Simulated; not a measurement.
# Y3LuCl2: what a guessed cell relaxes into

Aim: relax a trial structure of Y3LuCl2 and see where it ends.

Program: an electronic-structure code. Level of theory: DFT PBE, scalar-relativistic, plane waves, PAW. These are calculated values, not measurements.

### Step 1. Starting point

Symmetry: P6/mmm, No. 191, hexagonal system. The conventional cell has a = 5.983 Å, b = 5.983 Å, c = 4.833 Å, α = 90.00°, β = 90.00°, γ = 120.00°. Y (site symmetry mmm) has 4 Cl at 2.97 Å and 4 Y at 2.99 Å as nearest neighbours. Around Lu (site symmetry 6/mmm) lie 6 Cl at 3.45 Å and 12 Y at 3.85 Å. Around Cl (site symmetry -6m2) lie 6 Y at 2.97 Å and 3 Lu at 3.45 Å.

Coordinates:

```
Y Lu Cl
1.0
     5.98303    0.00000    0.00000
    -2.99152    5.18146    0.00000
     0.00000    0.00000    4.83341
Y Lu Cl
3 1 2
Direct
  0.50000 0.00000 0.50000
  0.00000 0.50000 0.50000
  0.50000 0.50000 0.50000
  0.00000 0.00000 0.00000
  0.33333 0.66667 0.00000
  0.66667 0.33333 0.00000
```

Recipe of the guess: species swapped into a database cell of LaCu3Ni2 (P6/mmm, No. 191), with Lu on the La sites, Y on the Cu sites and Cl on the Ni sites. The dimensions are guesses.

### Step 2. A first look at the guess

Contents of input.yaml:

```yaml
crystal:
  lattice:
    - [5.98303069, 0.0, 0.0]
    - [-2.99151535, 5.18145657, 0.0]
    - [0.0, 0.0, 4.83340856]
  atoms:
    - { symbol: "Y", position: [0.5, 0.0, 0.5] }
    - { symbol: "Y", position: [0.0, 0.5, 0.5] }
    - { symbol: "Y", position: [0.5, 0.5, 0.5] }
    - { symbol: Lu, position: [0.0, 0.0, 0.0] }
    - { symbol: Cl, position: [0.33333333, 0.66666667, 0.0] }
    - { symbol: Cl, position: [0.66666667, 0.33333333, 0.0] }
basis:
  ecutwfc: 420
kpoints:
  mp_grid: { grid: [3, 3, 4] }
hamiltonian:
  xc: pbe
scf:
  occupations: { method: gaussian, width: 0.1 }
  lower_state_search: "off"
output:
  forces: true
  stress: true
  eigenvalues: true
```

On the command line:

```bash
$ dft run input.yaml --threads 1 --pin off --max-ram 2048MiB --backend cpu --events-out ev --progress --plain --runs-dir out
```

Output, cut to the lines that bear on the results:

```text
[...]
SCF converged after 8 iterations
Free energy (F): -28438.926388 eV
[...]
E sigma→0 (E₀):  -28438.916962 eV
Entropy (-TS):   -0.018852 eV (-3.142 meV/atom)
Fermi energy:    11.566105 eV
[...]
--- Forces (eV/Å), atoms counted from 1 ---
  atom   1  Y      0.00000000    -0.00000000     0.00000000
  atom   2  Y      0.00000000     0.00000000     0.00000000
  atom   3  Y      0.00000000    -0.00000000     0.00000000
  atom   4  Lu     0.00000000    -0.00000000     0.00000000
  atom   5  Cl    -0.00000000    -0.00000000     0.00000000
  atom   6  Cl     0.00000000     0.00000000     0.00000000
[...]
--- Stress (GPa, compression-positive) ---
        7.276960      -0.000000       0.000000
        0.000000       7.276960       0.000000
        0.000000       0.000000      -2.292135
  P = ⅓ Tr σ = 4.0873 GPa (40.873 kbar)
--- Band table (eV; the first three rows and the last of 9) ---
[...]
```

Wall time 5 s (1 thread of Intel Xeon Platinum 8488C (Sapphire Rapids), shared host); peak memory 0.48 GiB.

The probe gives pressure 4.1 GPa, largest force 0.00 eV/Å, gap on this mesh none (metal). A guess like this is first relaxed loosely on the coarse mesh.

### Step 3. A loose first relaxation

input.yaml: that of step 2 with these lines changed.

```diff
@@ -25 +25,6 @@
   eigenvalues: true
+relax:
+  adjacent_minimum: "off"
+  f_tol: 0.04
+  max_steps: 70
+  cell: { stress_tol: 0.4 }
```

On the command line:

```bash
$ dft run input.yaml --threads 1 --pin off --max-ram 2048MiB --backend cpu --events-out ev --progress --plain --runs-dir out
```

Output:

```text
Warning: RAYON_NUM_THREADS=1 ignored (pool sized by the plan → 1); use --threads N
Engine: dft, x86_64-unknown-linux-gnu
Pseudopotentials: kind: paw
Pseudopotential: Y, paw, valence charge 11, recommended cutoff 420 eV (normal), Y.paw
Pseudopotential: Lu, paw, valence charge 25, recommended cutoff 420 eV (normal), Lu.paw
Pseudopotential: Cl, paw, valence charge 7, recommended cutoff 420 eV (normal), Cl.paw
Functional definition: PBE
  parameter kappa = 0.804
  parameter beta = 0.06672455060314922
  exchange = pbe_x(kappa = kappa, mu = beta*pi^2/3)
  correlation = pbe_c(beta = beta)
Crystal: 6 atoms, lattice volume = 149.840 Å³
Basis set: ecut = 420 eV, 2885 PW (Γ), exchange–correlation on 80×80×72 points (8 copies of the dense FFT grid, shifted against one another)
Bands: 44, of which v1, the nominal top of the filled ones, is band 36 counted from 1 (35 counted from 0)
Symmetry: 24 space group operations
Space group: P6/mmm (ITA 191), of the structure as read, at distance tolerance 5.3e-5 Å
k-points: 9 of 36
Non-local potential: Y, projectors of the file, l = 0: 3, l = 1: 2, l = 2: 2, l = 3: 1
Non-local potential: Lu, projectors of the file, l = 0: 3, l = 1: 2, l = 2: 2, l = 3: 3
Non-local potential: Cl, projectors of the file, l = 0: 2, l = 1: 2, l = 2: 2
PAW form: soft (Blöchl's): semilocal exchange-correlation on the pseudo side does not see the compensation charge
PAW one-centre angular grid: Y, 590 points (default); XC on 64 Gauss nodes
PAW one-centre angular grid: Lu, 590 points (default); XC on 64 Gauss nodes
PAW one-centre angular grid: Cl, 110 points (default); XC on 64 Gauss nodes
Initial density: superposition of atomic densities (neutral atoms: chi_scale 0, normalization atom), corrected by the library's trained network
Initial wavefunctions: pseudopotential atomic-orbital guess
Functional: x = pbe(κ = 0.804, μ = 0.2195149727645171), c = pbe(β = 0.06672455060314922)
SCF iter   1: F=—  HF=-28438.953940 eV  |F-HF|=—  |Δ(HF+E_count)|=         —  Δρ=8.12e-3  dr2=1.45e-1  ethr=1.77e-3  ⟨swp⟩=7.6  Hψ=1734  notcnv=0
preconditioner: auto → Resta (q_TF=auto, 2.415 Å⁻¹)  ε∞=7.7  [insulator: Δε(μ)=0.172 eV  Ē_g=7.408 eV  σ=0.100 eV  W_gap=0.73  n_scr=26 (ndim 8)  ℏωp=19.2 eV  f_vac=0.000  D(μ)=2.69/eV (n_scr^D=20)  ε∞_Penn≈7.7]
SCF iter   2: F=—  HF=-28438.929460 eV  |F-HF|=—  |Δ(HF+E_count)|=   2.45e-2  Δρ=4.42e-3  dr2=3.89e-2  ethr=2.01e-4  ⟨swp⟩=2.3  Hψ=769  notcnv=0  defer=1
SCF iter   3: F=—  HF=-28438.926641 eV  |F-HF|=—  |Δ(HF+E_count)|=   2.82e-3  Δρ=1.30e-3  dr2=2.57e-3  ethr=5.40e-5  ⟨swp⟩=2.3  Hψ=654  notcnv=0  defer=1
SCF iter   4: F=—  HF=-28438.927351 eV  |F-HF|=—  |Δ(HF+E_count)|=   7.09e-4  Δρ=1.07e-3  dr2=1.55e-3  ethr=3.58e-6  ⟨swp⟩=3.0  Hψ=851  notcnv=0  defer=1
SCF iter   5: F=—  HF=-28438.926330 eV  |F-HF|=—  |Δ(HF+E_count)|=   1.02e-3  Δρ=3.89e-4  dr2=2.49e-4  ethr=2.15e-6  ⟨swp⟩=2.9  Hψ=822  notcnv=0  defer=8
SCF iter   6: F=—  HF=-28438.926376 eV  |F-HF|=—  |Δ(HF+E_count)|=   4.65e-5  Δρ=1.05e-4  dr2=1.86e-5  ethr=3.45e-7  ⟨swp⟩=2.0  Hψ=633  notcnv=0  defer=8
SCF iter   7: F=—  HF=-28438.926388 eV  |F-HF|=—  |Δ(HF+E_count)|=   1.12e-5  Δρ=2.36e-5  dr2=6.79e-7  ethr=2.58e-8  ⟨swp⟩=2.0  Hψ=700  notcnv=0  defer=8
SCF iter   8: F=-28438.926388 eV  HF=-28438.926388 eV  |F-HF|=6.73e-10  |Δ(HF+E_count)|=   1.31e-7  Δρ=3.78e-6  dr2=2.41e-8  ethr=1.39e-10  ⟨swp⟩=15.0  Hψ=2586  notcnv=0
SCF 1 converged in 8 iterations: F = -28438.926388 eV  dr2 = 2.41e-8
relax step   1: F+E_penalty+E_count = -28438.92638778 eV  Δ(F+E_penalty+E_count) = +0.000e0 eV  max|allowed force component| = 2.313e-17 eV/Å  Δτ_max = 0.0000 Å  P = +4.087 GPa  Ω = 149.840 Å³  (8 SCF iters, dr2 threshold 1.00e-7 eV, accepted)
Crystal: 6 atoms, lattice volume = 160.407 Å³
Basis set: ecut = 420 eV, 3159 PW (Γ), exchange–correlation on 80×80×72 points (8 copies of the dense FFT grid, shifted against one another)
Initial density: handed on by an earlier stage of this run
Initial wavefunctions: those handed on with the density
iter 1 solved again at ethr=4.21e-4 eV; its pass at ethr=3.10e-3 eV (dr2=3.03e-1 eV) is discarded
SCF iter   1: F=—  HF=-28439.535582 eV  |F-HF|=—  |Δ(HF+E_count)|=         —  Δρ=8.18e-3  dr2=3.03e-1  ethr=4.21e-4  ⟨swp⟩=2.1  Hψ=3146  notcnv=0
preconditioner: auto → Kerker (q_TF=auto, 2.387 Å⁻¹)  [metal: Δε(μ)=0.076 eV  Ē_g=7.432 eV  σ=0.100 eV  W_gap=0.39  n_scr=32 (ndim 8)  ℏωp=18.5 eV  f_vac=0.000  D(μ)=5.57/eV (n_scr^D=44)]
SCF iter   2: F=—  HF=-28439.484605 eV  |F-HF|=—  |Δ(HF+E_count)|=   5.10e-2  Δρ=5.28e-3  dr2=1.44e-1  ethr=4.21e-4  ⟨swp⟩=1.3  Hψ=414  notcnv=0
SCF iter   3: F=—  HF=-28439.466604 eV  |F-HF|=—  |Δ(HF+E_count)|=   1.80e-2  Δρ=3.40e-3  dr2=2.66e-2  ethr=1.99e-4  ⟨swp⟩=2.4  Hψ=653  notcnv=0
SCF iter   4: F=—  HF=-28439.464941 eV  |F-HF|=—  |Δ(HF+E_count)|=   1.66e-3  Δρ=1.69e-3  dr2=6.33e-3  ethr=3.70e-5  ⟨swp⟩=3.0  Hψ=1025  notcnv=0  defer=3
SCF iter   5: F=—  HF=-28439.461972 eV  |F-HF|=—  |Δ(HF+E_count)|=   2.97e-3  Δρ=1.61e-3  dr2=1.05e-2  ethr=8.79e-6  ⟨swp⟩=3.0  Hψ=1006  notcnv=0  defer=3
SCF iter   6: F=—  HF=-28439.459605 eV  |F-HF|=—  |Δ(HF+E_count)|=   2.37e-3  Δρ=6.91e-4  dr2=1.70e-3  ethr=8.79e-6  ⟨swp⟩=2.3  Hψ=666  notcnv=0  defer=4
SCF iter   7: F=—  HF=-28439.459249 eV  |F-HF|=—  |Δ(HF+E_count)|=   3.56e-4  Δρ=1.05e-4  dr2=2.24e-5  ethr=2.36e-6  ⟨swp⟩=2.7  Hψ=663  notcnv=0  defer=4
SCF iter   8: F=—  HF=-28439.459273 eV  |F-HF|=—  |Δ(HF+E_count)|=   2.36e-5  Δρ=4.70e-5  dr2=2.52e-6  ethr=3.11e-8  ⟨swp⟩=3.3  Hψ=967  notcnv=0  defer=4
SCF iter   9: F=-28439.459273 eV  HF=-28439.459273 eV  |F-HF|=3.27e-7  |Δ(HF+E_count)|=   4.33e-7  Δρ=1.50e-5  dr2=4.88e-7  ethr=8.33e-10  ⟨swp⟩=20.8  Hψ=3111  notcnv=0
SCF 2 converged in 9 iterations: F = -28439.459273 eV  dr2 = 4.88e-7
relax step   2: F+E_penalty+E_count = -28439.45927312 eV  Δ(F+E_penalty+E_count) = -5.329e-1 eV  max|allowed force component| = 5.320e-17 eV/Å  Δτ_max = 0.0000 Å  P = +0.977 GPa  Ω = 160.407 Å³  energy of the carried Pulay correction = -7.532e-4 eV  (9 SCF iters, dr2 threshold 6.00e-7 eV, accepted)
Crystal: 6 atoms, lattice volume = 163.171 Å³
Basis set: ecut = 420 eV, 3171 PW (Γ), exchange–correlation on 80×80×72 points (8 copies of the dense FFT grid, shifted against one another)
iter 1 solved again at ethr=1.57e-4 eV; its pass at ethr=3.10e-3 eV (dr2=1.13e-1 eV) is discarded
SCF iter   1: F=—  HF=-28439.803197 eV  |F-HF|=—  |Δ(HF+E_count)|=         —  Δρ=6.76e-3  dr2=1.12e-1  ethr=1.57e-4  ⟨swp⟩=2.4  Hψ=3349  notcnv=0
preconditioner: auto → Kerker (q_TF=auto, 2.381 Å⁻¹)  [metal: Δε(μ)=0.033 eV  Ē_g=6.044 eV  σ=0.100 eV  W_gap=0.18  n_scr=32 (ndim 8)  ℏωp=17.4 eV  f_vac=0.000  D(μ)=6.80/eV (n_scr^D=56)]
SCF iter   2: F=—  HF=-28439.793399 eV  |F-HF|=—  |Δ(HF+E_count)|=   9.80e-3  Δρ=4.19e-3  dr2=4.11e-2  ethr=1.56e-4  ⟨swp⟩=1.0  Hψ=396  notcnv=0
SCF iter   3: F=—  HF=-28439.792282 eV  |F-HF|=—  |Δ(HF+E_count)|=   1.12e-3  Δρ=1.03e-3  dr2=2.22e-3  ethr=5.70e-5  ⟨swp⟩=2.0  Hψ=579  notcnv=0
SCF iter   4: F=—  HF=-28439.792654 eV  |F-HF|=—  |Δ(HF+E_count)|=   3.72e-4  Δρ=5.43e-4  dr2=5.94e-4  ethr=3.09e-6  ⟨swp⟩=3.0  Hψ=832  notcnv=0
SCF iter   5: F=—  HF=-28439.792539 eV  |F-HF|=—  |Δ(HF+E_count)|=   1.15e-4  Δρ=3.33e-4  dr2=2.71e-4  ethr=8.25e-7  ⟨swp⟩=3.0  Hψ=1041  notcnv=0
SCF iter   6: F=—  HF=-28439.792404 eV  |F-HF|=—  |Δ(HF+E_count)|=   1.35e-4  Δρ=1.56e-4  dr2=4.40e-5  ethr=3.76e-7  ⟨swp⟩=3.0  Hψ=1014  notcnv=0
SCF iter   7: F=—  HF=-28439.792409 eV  |F-HF|=—  |Δ(HF+E_count)|=   4.84e-6  Δρ=3.20e-5  dr2=3.88e-6  ethr=6.12e-8  ⟨swp⟩=2.9  Hψ=740  notcnv=0
SCF iter   8: F=—  HF=-28439.792409 eV  |F-HF|=—  |Δ(HF+E_count)|=   1.25e-7  Δρ=1.45e-5  dr2=8.28e-7  ethr=5.39e-9  ⟨swp⟩=3.0  Hψ=862  notcnv=0
SCF iter   9: F=-28439.792409 eV  HF=-28439.792409 eV  |F-HF|=2.49e-8  |Δ(HF+E_count)|=   1.13e-7  Δρ=6.08e-6  dr2=5.08e-8  ethr=8.33e-10  ⟨swp⟩=14.0  Hψ=2734  notcnv=0
SCF 3 converged in 9 iterations: F = -28439.792409 eV  dr2 = 5.08e-8
relax step   3: F+E_penalty+E_count = -28439.79240887 eV  Δ(F+E_penalty+E_count) = -3.331e-1 eV  max|allowed force component| = 3.373e-18 eV/Å  Δτ_max = 0.0000 Å  P = +0.271 GPa  Ω = 163.171 Å³  energy of the carried Pulay correction = -9.631e-4 eV  (9 SCF iters, dr2 threshold 6.00e-7 eV, accepted)
[... 14 lines left out ...]
relax step   4: F+E_penalty+E_count = -28440.10224896 eV  Δ(F+E_penalty+E_count) = -3.098e-1 eV  max|allowed force component| = 2.620e-19 eV/Å  Δτ_max = 0.0000 Å  P = +0.303 GPa  Ω = 161.842 Å³  energy of the carried Pulay correction = -8.990e-4 eV  (9 SCF iters, dr2 threshold 6.00e-7 eV, accepted)
[... 13 lines left out ...]
relax step   5: F+E_penalty+E_count = -28440.43016578 eV  Δ(F+E_penalty+E_count) = -3.279e-1 eV  max|allowed force component| = 3.315e-17 eV/Å  Δτ_max = 0.0000 Å  P = +0.360 GPa  Ω = 159.528 Å³  energy of the carried Pulay correction = -7.678e-4 eV  (8 SCF iters, dr2 threshold 6.00e-7 eV, accepted)
[... 15 lines left out ...]
relax step   6: F+E_penalty+E_count = -28440.60132596 eV  Δ(F+E_penalty+E_count) = -1.712e-1 eV  max|allowed force component| = 1.542e-17 eV/Å  Δτ_max = 0.0000 Å  P = +1.214 GPa  Ω = 156.672 Å³  energy of the carried Pulay correction = -5.966e-4 eV  (9 SCF iters, dr2 threshold 6.00e-7 eV, accepted)
[... 15 lines left out ...]
relax step   7: F+E_penalty+E_count = -28440.60151064 eV  Δ(F+E_penalty+E_count) = -1.847e-4 eV  max|allowed force component| = 5.590e-18 eV/Å  Δτ_max = 0.0000 Å  P = -2.040 GPa  Ω = 167.579 Å³  energy of the carried Pulay correction = -1.333e-3 eV  (10 SCF iters, dr2 threshold 6.00e-7 eV, accepted)
[... 14 lines left out ...]
relax step   8: F+E_penalty+E_count = -28440.64834614 eV  Δ(F+E_penalty+E_count) = -4.684e-2 eV  max|allowed force component| = 1.060e-18 eV/Å  Δτ_max = 0.0000 Å  P = +0.017 GPa  Ω = 160.680 Å³  energy of the carried Pulay correction = -8.838e-4 eV  (8 SCF iters, dr2 threshold 6.00e-7 eV, accepted)
Basis set: ecut = 420 eV, 3115 PW (Γ), exchange–correlation on 96×96×50 points (8 copies of the dense FFT grid, shifted against one another)
Initial wavefunctions: pseudopotential atomic-orbital guess (no wavefunctions were taken with the density)
iter 1 solved again at ethr=5.03e-7 eV; its pass at ethr=3.10e-3 eV (dr2=3.62e-4 eV) is discarded
SCF iter   1: F=—  HF=-28440.672188 eV  |F-HF|=—  |Δ(HF+E_count)|=         —  Δρ=6.29e-4  dr2=9.61e-5  ethr=5.03e-7  ⟨swp⟩=4.0  Hψ=3030  notcnv=0
preconditioner: auto → Kerker (q_TF=auto, 2.387 Å⁻¹)  [metal: Δε(μ)=0.083 eV  Ē_g=6.272 eV  σ=0.100 eV  W_gap=0.43  n_scr=32 (ndim 8)  ℏωp=17.6 eV  f_vac=0.000  D(μ)=9.42/eV (n_scr^D=98)]
SCF iter   2: F=—  HF=-28440.672685 eV  |F-HF|=—  |Δ(HF+E_count)|=   4.97e-4  Δρ=3.74e-4  dr2=5.51e-5  ethr=1.33e-7  ⟨swp⟩=2.6  Hψ=711  notcnv=0
SCF iter   3: F=—  HF=-28440.672828 eV  |F-HF|=—  |Δ(HF+E_count)|=   1.44e-4  Δρ=1.68e-4  dr2=6.36e-6  ethr=7.65e-8  ⟨swp⟩=2.3  Hψ=757  notcnv=0
SCF iter   4: F=—  HF=-28440.672868 eV  |F-HF|=—  |Δ(HF+E_count)|=   4.01e-5  Δρ=1.90e-5  dr2=3.75e-7  ethr=8.84e-9  ⟨swp⟩=3.0  Hψ=936  notcnv=0
SCF iter   5: F=—  HF=-28440.672869 eV  |F-HF|=—  |Δ(HF+E_count)|=   2.28e-7  Δρ=4.58e-6  dr2=2.60e-8  ethr=5.21e-10  ⟨swp⟩=3.0  Hψ=766  notcnv=0
SCF iter   6: F=—  HF=-28440.672869 eV  |F-HF|=—  |Δ(HF+E_count)|=   1.80e-8  Δρ=1.70e-6  dr2=3.19e-9  ethr=5.33e-12  ⟨swp⟩=8.9  Hψ=2408  notcnv=0
SCF iter   7: F=-28440.672869 eV  HF=-28440.672869 eV  |F-HF|=6.11e-10  |Δ(HF+E_count)|=   1.21e-9  Δρ=3.55e-7  dr2=1.54e-10  ethr=4.43e-12  ⟨swp⟩=5.2  Hψ=1569  notcnv=0
SCF 9 converged in 7 iterations: F = -28440.672869 eV  dr2 = 1.54e-10
relax step   9: F+E_penalty+E_count = -28440.67286864 eV  Δ(F+E_penalty+E_count) = -2.452e-2 eV  max|allowed force component| = 3.277e-18 eV/Å  Δτ_max = 0.0000 Å  P = +0.255 GPa  Ω = 160.680 Å³  stress off target by 3.17e-1 GPa  SCF on the basis re-selected at this cell (its energy is not comparable with the rows above)  (7 SCF iters)
basis re-selected at this cell: Δ(F+E_penalty+E_count) = -2.452e-2 eV, ΔP = +0.238 GPa vs the last step (what re-selecting the basis moved, of the pressure what is left beyond the Pulay correction that the steps carried, after the strain that the cell walked since its last selection, with what the two solves' SCF thresholds leave and, on support functions, any second-order correction that the steps lacked; it is no measure of the basis error at this ecutwfc). The dense FFT grid was sized anew with the basis: this SCF ran on 48×48×25 points, the steps before it on 40×40×36, so part of this shift can come from that change (see relax.cell in the input reference). This SCF's stress stands 3.17e-1 GPa from its target on what of the cell is left free (relax.cell.stress_tol is 4.00e-1 GPa) and its largest allowed force component is 3.28e-18 eV/Å (relax.f_tol is 4.00e-2 eV/Å): within both
SCF converged after 7 iterations
Free energy (F): -28440.672869 eV
Harris-Foulkes:  -28440.672869 eV  (|F-HF|=6.11e-10)
Internal energy: -28440.625769 eV  (E = F + TS)
E sigma→0 (E₀):  -28440.649319 eV
Entropy (-TS):   -0.047100 eV (-7.850 meV/atom)
Fermi energy:    10.814131 eV
--- Per-component energies (eV) ---
  E_band       = -437.926289
  E_kinetic    = 1660.146250
  E_local      = -10006.831784  (includes V_loc(G=0)·N_el)
  E_nonlocal   = 784.555488
  E_hartree    = 4012.225162
  E_xc         = -952.727673
  E_vxc        = -1100.419719  (∫ρ·V_xc dr)
  E_paw        = -17168.828158  (= ΣΔE_a)
  E_vpaw       = 200.172917  (= ΣTr[D̂ρ^β])
  E_aug_tail   = 0.000220  (compensation charges beyond the density's cutoff)
  E_ewald      = -6769.165276
  E_smearing   = -0.047100  (= −TS)
  E_closure    = -0.000000  (closes the sum)
  Σ components = -28440.672869   (vs F -28440.672869, Δ=0.00e0)
--- Forces (eV/Å), atoms counted from 1 ---
  atom   1  Y     -0.00000000     0.00000000     0.00000000
  atom   2  Y      0.00000000     0.00000000     0.00000000
  atom   3  Y      0.00000000    -0.00000000     0.00000000
  atom   4  Lu     0.00000000     0.00000000     0.00000000
  atom   5  Cl    -0.00000000     0.00000000     0.00000000
  atom   6  Cl    -0.00000000    -0.00000000     0.00000000
  max |Σ_I F_I| component: 3.47e-18 eV/Å
--- Stress (GPa, compression-positive) ---
        0.316633       0.000000       0.000000
        0.000000       0.316633       0.000000
        0.000000       0.000000       0.133136
  P = ⅓ Tr σ = 0.2555 GPa (2.555 kbar)
--- Band table (eV; the first three rows and the last of 9) ---
  k-point 0: bands = ["-46.4093", "-32.3883", "-32.3469", "-32.3469", "-17.0206", "-17.0206", "-16.9381", "-13.1748", "-12.5181", "-12.5181", "-12.4014", "-12.3238", "-12.3238", "-12.2367", "-12.2367", "-12.1400", "-8.2511", "-7.4320", "2.8257", "2.8257", "3.2896", "4.0264", "4.0264", "4.2496", "4.8912", "4.8912", "4.8964", "4.8970", "4.9115", "4.9117", "4.9117", "6.7347", "8.7381", "10.0271", "10.0271", "11.0326", "11.1257", "11.1257", "11.1638", "11.1638", "11.9205", "11.9205", "12.7546", "13.4940"]
  k-point 1: bands = ["-46.4073", "-32.3774", "-32.3373", "-32.3373", "-17.0137", "-17.0137", "-17.0060", "-13.0315", "-12.6831", "-12.4910", "-12.4910", "-12.4786", "-12.4786", "-12.2224", "-12.2224", "-12.1281", "-7.8518", "-7.7470", "2.8478", "3.3331", "3.3476", "3.3476", "3.6179", "3.6179", "4.8949", "4.8965", "4.8975", "4.9019", "4.9019", "4.9073", "4.9073", "7.6169", "10.3006", "10.3006", "10.3655", "10.6978", "10.6978", "11.6749", "11.6749", "11.8624", "11.8624", "12.0960", "13.3060", "13.5314"]
  k-point 2: bands = ["-46.4052", "-32.3664", "-32.3276", "-32.3276", "-17.0729", "-17.0069", "-17.0069", "-12.9316", "-12.8733", "-12.6280", "-12.6280", "-12.4636", "-12.4636", "-12.2081", "-12.2081", "-12.1161", "-8.0704", "-7.4623", "1.8252", "3.2553", "3.2553", "3.3858", "3.9282", "3.9282", "4.8808", "4.8965", "4.8980", "4.9028", "4.9028", "4.9130", "4.9130", "9.5659", "9.9460", "10.1147", "10.1147", "10.4032", "10.4032", "10.9376", "10.9376", "12.5617", "12.8031", "12.8031", "13.3834", "13.3834"]
  k-point 8: bands = ["-46.4052", "-32.3471", "-32.3471", "-32.3276", "-17.0732", "-17.0070", "-17.0070", "-12.7867", "-12.7867", "-12.6498", "-12.6498", "-12.6281", "-12.4015", "-12.2724", "-12.1883", "-12.1883", "-7.7623", "-7.7623", "2.5739", "2.5739", "3.4200", "3.5859", "3.5859", "3.6984", "4.8812", "4.8970", "4.8997", "4.9039", "4.9039", "4.9131", "4.9131", "9.4930", "9.8689", "9.8689", "10.4878", "10.8885", "10.8885", "10.9609", "12.1208", "12.1208", "12.3238", "12.3238", "13.1474", "13.6675"]
--- Relaxed structure (8 steps of the walk, 8 accepted, 1 SCFs on fresh bases) ---
  F+E_penalty+E_count = -28440.67286864 eV   max|allowed force component| = 3.277e-18 eV/Å   (the final SCF, on the basis selected at the relaxed cell)
  cell:  # Å, volume = 160.6800 Å³
    - [7.128767531536384, 3.4395577037194037e-9, 0.0]
    - [-3.564383768746936, 6.173693778264413, 0.0]
    - [0.0, 0.0, 3.6509190251138586]
  atoms:
    - { symbol: Y, position: [0.5, 0.0, 0.4999999999999999] }
    - { symbol: Y, position: [0.0, 0.49999999999999994, 0.4999999999999999] }
    - { symbol: Y, position: [0.5, 0.4999999999999999, 0.4999999999999999] }
    - { symbol: Lu, position: [-1.232783987647365e-35, -3.1361903141551215e-35, 0.0] }
    - { symbol: Cl, position: [0.33333333333333326, 0.6666666666666665, 0.0] }
    - { symbol: Cl, position: [0.6666666666666666, 0.33333333333333326, 0.0] }
```

It took 49 s on 1 thread of Intel Xeon Platinum 8488C (Sapphire Rapids), shared host; peak memory 0.5 GiB.

The steps of the relaxation:

| step | energy from step 1 (eV/cell) | largest force component (eV/Å) | pressure (GPa) | volume (Å³) |
| --- | --- | --- | --- | --- |
| 1 | 0.0000 | 0.0000 | 4.09 | 149.84 |
| 2 | -0.5329 | 0.0000 | 0.98 | 160.41 |
| 3 | -0.8660 | 0.0000 | 0.27 | 163.17 |
| 4 | -1.1759 | 0.0000 | 0.30 | 161.84 |
| 5 | -1.5038 | 0.0000 | 0.36 | 159.53 |
| 6 | -1.6749 | 0.0000 | 1.21 | 156.67 |
| 7 | -1.6751 | 0.0000 | -2.04 | 167.58 |
| 8 | -1.7220 | 0.0000 | 0.02 | 160.68 |
| 9 | -1.7465 | 0.0000 | 0.26 | 160.68 |

Step 1 is the start. Step 9 repeats the geometry before it on a plane-wave basis chosen anew for that cell, so its energy need not be comparable with the rows above.

|  | before | after | change |
| --- | --- | --- | --- |
| a (Å) | 5.983 | 7.129 | +19.1 % |
| b (Å) | 5.983 | 7.129 | +19.1 % |
| c (Å) | 4.833 | 3.651 | -24.5 % |
| volume (Å³/atom) | 24.97 | 26.78 | +7.2 % |
| shortest distance (Å) | 2.970 | 2.751 | -7.4 % |
| space group (0.01 Å) | P6/mmm | P6/mmm | same |

Forces and stress were held to the start's 24 operations: a distortion of lower symmetry was not tested.

[end of part 1 of 2]
